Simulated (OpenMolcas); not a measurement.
# A workflow on AsH3 (arsine), part 3 of 3

OpenMolcas 26.06. The steps go on from the part before.

### 6 An energy scan at MC-PDFT[tPBE](2,2)/ANO-R1 (sfX2C) (run 5)

The input, step5.input:

```
>>> EXPORT MOLCAS_PRINT=2
>>> COPY $CurrDir/step2.RasOrb $Project.RasOrb
>>> ForEach K in (1, 2, 3, 4, 5, 6, 7, 8, 9)
&GATEWAY
Coord
$CurrDir/point$K.xyz
Basis
ANO-R1
Group
NoSym
&SEWARD
&RASSCF
FileOrb
$Project.RasOrb
Spin
1
Nactel
2 0 0
Inactive
17
Ras2
2
OrbListing
Nothing
&MCPDFT
KSDFT
T:PBE
>>> EndDo
```

Started as:

```sh
$ export MOLCAS_MEM=1860
$ pymolcas step5.input > step5.log
```

The log of the run:

```text
--- Start Module: gateway ---

                                              &GATEWAY

                       available to each process: 1.9 GB of memory, 1 thread

++    Symmetry information:
      ---------------------

                    Character Table for C1

                             E
                    a        1  x, y, xy, Rz, z, xz, Ry, yz, Rx, I
--

++    Basis set information:
      ----------------------

      Basis set label: AS.ANO-R...5S4P3D1F.

      Electronic valence basis set:
      ------------------
      Associated Effective Charge  33.000000 au
      Associated Actual Charge     33.000000 au
      Nuclear Model: Finite nucleus - Gaussian distribution
        Gaussian exponent, Xi/bohr**(-2):  2.50420E+08

      Shell  nPrim  nBasis  Cartesian Spherical Contaminant
         s      21       5        X
         p      15       4        X
         d       9       3                 X
         f       6       1                 X

      Basis set label: H.ANO-R...2S1P.

      Electronic valence basis set:
      ------------------
      Associated Effective Charge   1.000000 au
      Associated Actual Charge      1.000000 au
      Nuclear Model: Finite nucleus - Gaussian distribution
        Gaussian exponent, Xi/bohr**(-2):  2.12482E+09

      Shell  nPrim  nBasis  Cartesian Spherical Contaminant
         s       7       2        X
         p       4       1        X
--

++    Molecular structure info:
      -------------------------

                    ************************************************
                    **** Cartesian Coordinates / bohr, angstrom ****
                    ************************************************

     Center  Label                x              y              z                     x              y              z
        1      AS1             -0.301239       0.948312      -0.389106             -0.159409       0.501825      -0.205906
        2      H2               0.661215       1.191094       2.001976              0.349900       0.630300       1.059400
        3      H3              -1.911664      -1.306320       0.380202             -1.011609      -0.691275       0.201194
        4      H4               1.871379      -0.752631      -1.198854              0.990291      -0.398275      -0.634406

                    ***************************************
                    *    InterNuclear Distances / bohr    *
                    ***************************************

               1 AS1           2 H2            3 H3            4 H4
    1 AS1      0.000000
    2 H2       2.588925        0.000000
    3 H3       2.875529        3.935345        0.000000
    4 H4       2.875616        3.935463        4.136593        0.000000

                    *******************************************
                    *    InterNuclear Distances / angstrom    *
                    *******************************************

               1 AS1           2 H2            3 H3            4 H4
    1 AS1      0.000000
    2 H2       1.370000        0.000000
    3 H3       1.521665        2.082495        0.000000
    4 H4       1.521710        2.082558        2.188991        0.000000

                    **************************************
                    *    Valence Bond Angles / degree    *
                    **************************************
                          Atom centers                 Phi
                      2 H2       1 AS1      3 H3        91.99
                      2 H2       1 AS1      4 H4        91.99
                      3 H3       1 AS1      4 H4        91.99
--

            Nuclear Potential Energy             36.44850516 au

--- Stop Module: gateway /rc=_RC_ALL_IS_WELL_ ---

--- Start Module: seward ---

                                              &SEWARD

                       available to each process: 1.9 GB of memory, 1 thread

               SEWARD will generate:
                  Multipole Moment integrals up to order  2
                  Kinetic Energy integrals
                  Nuclear Attraction integrals (finite nuclei - Gaussian type)
                  One-Electron Hamiltonian integrals
                  Velocity integrals
                  Relativistic X2C integrals
                  Orbital angular momentum around ( -0.2815   0.9003  -0.3587 )
                  Velocity quadrupole around ( -0.2815   0.9003  -0.3587 )
                  Atomic mean-field integrals
                  Two-Electron Repulsion integrals

                   Integrals are discarded if absolute value <: 1.00E-14
                   Integral cutoff threshold is set to       <: 1.00E-16

            Nuclear Potential Energy             36.44850516 au

      Basis set specifications :
      Symmetry species         a
      Basis functions           54

--- Stop Module: seward /rc=_RC_ALL_IS_WELL_ ---
--- Module seward spent 5 seconds ---

--- Start Module: rasscf ---

                                              &RASSCF

                       available to each process: 1.9 GB of memory, 1 thread

      Header of the ONEINT file:
      --------------------------

      OrdInt status: non-squared

[... 89 lines left out ...]
      Convergence after 12 iterations
[... 12 lines left out ...]
      conf/sym  11     Coeff  Weight
[... 14 lines left out ...]
      RASSCF energy for state  1                  -2260.81608762
[... 42 lines left out ...]
      Dipole Moment (debye):
[... 116 lines left out ...]
      Wave function energy weight                0.00
[... 216 lines left out ...]
      Nuclear repulsion energy =   35.15076010
[... 90 lines left out ...]
      printout of CI-coefficients larger than  0.05 for root  1
[... 9 lines left out ...]
      *                                                    Final results                                                     *
[... 19 lines left out ...]
::    RASSCF root number  1 Total energy:  -2260.82716560
[... 90 lines left out ...]
      Spin density orbitals for root   1 are written to the SPDORB.1 file
[... 117 lines left out ...]
      Total MCPDFT energy for state   1                                 -2262.28392510
[... 232 lines left out ...]
      Convergence after 11 iterations
[... 12 lines left out ...]
      conf/sym  11     Coeff  Weight
[... 14 lines left out ...]
      RASSCF energy for state  1                  -2260.82246783
[... 42 lines left out ...]
      Dipole Moment (debye):
[... 116 lines left out ...]
      Wave function energy weight                0.00
[... 213 lines left out ...]
      Nuclear repulsion energy =   32.80234192
[... 90 lines left out ...]
      printout of CI-coefficients larger than  0.05 for root  1
[... 9 lines left out ...]
      *                                                    Final results                                                     *
[... 19 lines left out ...]
::    RASSCF root number  1 Total energy:  -2260.80320325
[... 90 lines left out ...]
      Spin density orbitals for root   1 are written to the SPDORB.1 file
[... 117 lines left out ...]
      Total MCPDFT energy for state   1                                 -2262.25885178
[... 231 lines left out ...]
      Convergence after 12 iterations
[... 12 lines left out ...]
      conf/sym  11     Coeff  Weight
[... 14 lines left out ...]
      RASSCF energy for state  1                  -2260.77362530
[... 42 lines left out ...]
      Dipole Moment (debye):
[... 116 lines left out ...]
      Wave function energy weight                0.00
[... 214 lines left out ...]
      Nuclear repulsion energy =   30.29133200
[... 90 lines left out ...]
      printout of CI-coefficients larger than  0.05 for root  1
[... 9 lines left out ...]
      *                                                    Final results                                                     *
[... 19 lines left out ...]
::    RASSCF root number  1 Total energy:  -2260.74487386
[... 90 lines left out ...]
      Spin density orbitals for root   1 are written to the SPDORB.1 file
[... 117 lines left out ...]
      Total MCPDFT energy for state   1                                 -2262.19358607
[... 232 lines left out ...]
      Convergence after 14 iterations
[... 12 lines left out ...]
      conf/sym  11     Coeff  Weight
[... 14 lines left out ...]
      RASSCF energy for state  1                  -2260.72643382
[... 42 lines left out ...]
      Dipole Moment (debye):
[... 115 lines left out ...]
      Wave function energy weight                0.00
[... 214 lines left out ...]
      Nuclear repulsion energy =   28.23969421
[... 90 lines left out ...]
      printout of CI-coefficients larger than  0.05 for root  1
[... 9 lines left out ...]
      *                                                    Final results                                                     *
[... 19 lines left out ...]
::    RASSCF root number  1 Total energy:  -2260.71821934
[... 89 lines left out ...]
      Spin density orbitals for root   1 are written to the SPDORB.1 file
[... 117 lines left out ...]
      Total MCPDFT energy for state   1                                 -2262.15994389
[... 232 lines left out ...]
      Convergence after 11 iterations
[... 12 lines left out ...]
      conf/sym  11     Coeff  Weight
[... 14 lines left out ...]
      RASSCF energy for state  1                  -2260.71596485
[... 42 lines left out ...]
      Dipole Moment (debye):
[... 26 lines left out ...]
      Total       -0.0141  -0.0024   0.0082   0.0082
--

      Natural Bond Order analysis for root number:  1

++    Natural Bond Order analysis
      ---------------------------
      Based on LoProp computed density
      -------------------------------------------------------------------------------------
      Atom A       Atom B       Bond Order
        AS1          H4             0.775
      -------------------------------------------------------------------------------------
      NBO located      1.550 electrons involved in    1 bonds.
      NBO located      0.998 non-bonded electrons on atom AS1
      NBO located      0.999 non-bonded electrons on atom AS1
      NBO located      1.000 non-bonded electrons on atom AS1
      NBO located      1.000 non-bonded electrons on atom AS1
      NBO located      1.000 non-bonded electrons on atom AS1
      NBO located      1.000 non-bonded electrons on atom AS1
      NBO located      1.000 non-bonded electrons on atom AS1
      NBO located      1.000 non-bonded electrons on atom AS1
      NBO located      1.000 non-bonded electrons on atom AS1
      NBO located      1.000 non-bonded electrons on atom AS1
      NBO located      1.000 non-bonded electrons on atom AS1
      NBO located      1.000 non-bonded electrons on atom AS1
      NBO located      1.000 non-bonded electrons on atom AS1
      The remaining    4.116 electrons are to be considered as diffuse
--

--

      Average orbitals are written to the RASORB file
      Natural orbitals for root   1 are written to the RASORB.1 file
      Spin density orbitals for root   1 are written to the SPDORB.1 file

--- Stop Module: rasscf /rc=_RC_ALL_IS_WELL_ ---
--- Module rasscf spent 2 seconds ---

--- Start Module: mcpdft ---

                                              &MCPDFT

                       available to each process: 1.9 GB of memory, 1 thread

 ###############################################################################
 ###    WARNING: Deprecation warning: KSDF should be replaced                ###
 ###    with FUNC keyword                                                    ###
 ###############################################################################

++    Wave function specifications:
      -----------------------------

      Number of closed shell electrons          34
      Number of electrons in active shells       2
      Max number of holes in RAS1 space          0
      Max nr of electrons in RAS3 space          0
      Number of inactive orbitals               17
      Number of active orbitals                  2
      Number of secondary orbitals              35
      Spin quantum number                      0.0
      State symmetry                             1
      Number of CSFs                             3
      Number of RASSCF root(s) available         1
--

++    Orbital specifications:
      -----------------------

      Symmetry species                           1
                                                 a
      Frozen orbitals                            0
      Inactive orbitals                         17
      Active orbitals                            2
      RAS1 orbitals                              0
      RAS2 orbitals                              2
      RAS3 orbitals                              0
      Secondary orbitals                        35
      Deleted orbitals                           0
      Number of basis functions                 54
--

++    MCPDFT specifications:
      ----------------------

      Cholesky decomposition                     Off
      Type of calculation                        MC-PDFT
      On-Top Functional                          T:PBE
      Exchange scaling factor                    1.00
      Correlation scaling factor                 1.00
      Wave function energy weight                0.00
--

      Numerical integration parameters
      --------------------------------
      Radial quadrature type:                         MHL
      Size of radial grid:                            75
      Lebedev angular grid:                           29
      Angular grid pruned with the crowding factor:  3.00E+00
                                 and fading factor:  6.00E+00
      Screening threshold for integral computation:   1.00E-11
      Radial quadrature accuracy:                     1.00E-25
      Maximum batch size:                             128
      AO values are stored on disk

++    DFT functional specifications:
      ------------------------------
      Using Libxc version: 6.2.2
      Please cite the following reference:
      S. Lehtola, C. Steigemann, M. J.T. Oliveira, and M. A.L. Marques.,  SoftwareX 7, 1–5 (2018) doi:10.1016/j.softx.2017.11.002

      * Perdew, Burke & Ernzerhof
        - J. P. Perdew, K. Burke, and M. Ernzerhof.,  Phys. Rev. Lett. 77, 3865 (1996) doi:10.1103/PhysRevLett.77.3865
        - J. P. Perdew, K. Burke, and M. Ernzerhof.,  Phys. Rev. Lett. 78, 1396 (1997) doi:10.1103/PhysRevLett.78.1396
      * Perdew, Burke & Ernzerhof
        - J. P. Perdew, K. Burke, and M. Ernzerhof.,  Phys. Rev. Lett. 77, 3865 (1996) doi:10.1103/PhysRevLett.77.3865
        - J. P. Perdew, K. Burke, and M. Ernzerhof.,  Phys. Rev. Lett. 78, 1396 (1997) doi:10.1103/PhysRevLett.78.1396
--
   File JOBOLD not found -- use JOBIPH.
      The MO-coefficients are taken from the file:
      JOBIPH
 Reference MC-SCF energies taken from JOBIPH

++    MC-PDFT RESULTS, STATE 0001
      ---------------------------

      MCSCF reference energy                                            -2260.71596485

      Integrated total density:                                                 36.000
      Integrated alpha density before functional transformation:                18.000
      Integrated  beta density before functional transformation:                18.000
      Integrated alpha density  after functional transformation:                18.987
      Integrated  beta density  after functional transformation:                17.013
      Integrated alpha tau     before functional transformation:                 0.000
      Integrated  beta tau     before functional transformation:                 0.000
      Integrated alpha tau      after functional transformation:                 0.000
      Integrated  beta tau      after functional transformation:                 0.000
      NOTE:
      Densities after transformation are intermediate quantities
      and should not be interpreted as real spin densities

      Exchange energy scaling factor                                          1.000000
      Correlation energy scaling factor                                       1.000000

      Integrated alpha exchange energy                                      -42.104288
      Integrated beta  exchange energy                                      -41.409246
      Integrated  correlation   energy                                       -1.641566

      Nuclear Repulsion energy                                             27.23676565
      CASSCF contribution energy                                        -2177.00265406
      On-top energy                                                       -85.15509886

      Total MCPDFT energy for state   1                                 -2262.15775291
--

::    MCPDFT root number  1 Total energy:  -2262.15775291

--- Stop Module: mcpdft /rc=_RC_ALL_IS_WELL_ ---
--- Module mcpdft spent 1 second ---

>>> END FOREACH

.##################.
.# Happy landing! #.
.##################.

    Timing: Wall=91.80 User=74.09 System=12.47
```

Wall time 93 s (1 thread of AMD EPYC 7R43 (Zen 3), shared host); peak memory 0.41 GiB.

The scan, from its lowest point:

```csv
H2–As1 (Å),energy (kJ/mol)
1.370,28.4
1.522,0.0
1.674,12.9
1.902,65.8
2.206,149.9
2.587,237.2
3.043,298.1
3.652,325.5
4.565,331.3
```

### 7 Summary of results

What follows sums up all 3 parts.

| quantity | value |
| --- | --- |
| run 1, HF/ANO-R0: total energy | -2260.54021 Eh |
| run 1, HF/ANO-R0: dipole moment | 0.08 D |
| run 1, HF/ANO-R0: HOMO energy | -11.63 eV |
| run 1, HF/ANO-R0: LUMO energy | 2.54 eV |
| run 1, HF/ANO-R0: HOMO–LUMO gap | 14.17 eV |
| run 2, CASSCF(2,2)/ANO-R1: total energy | -2260.82716 Eh |
| run 2, CASSCF(2,2)/ANO-R1: dipole moment (CASSCF density) | 0.37 D |
| run 3, CASPT2(2,2)/ANO-R1: lowest energy of the scan | -2261.32249 Eh |
| run 4, SC-NEVPT2(2,2)/ANO-R1: lowest energy of the scan | -2261.31936 Eh |
| run 5, MC-PDFT[tPBE](2,2)/ANO-R1: lowest energy of the scan | -2262.28393 Eh |
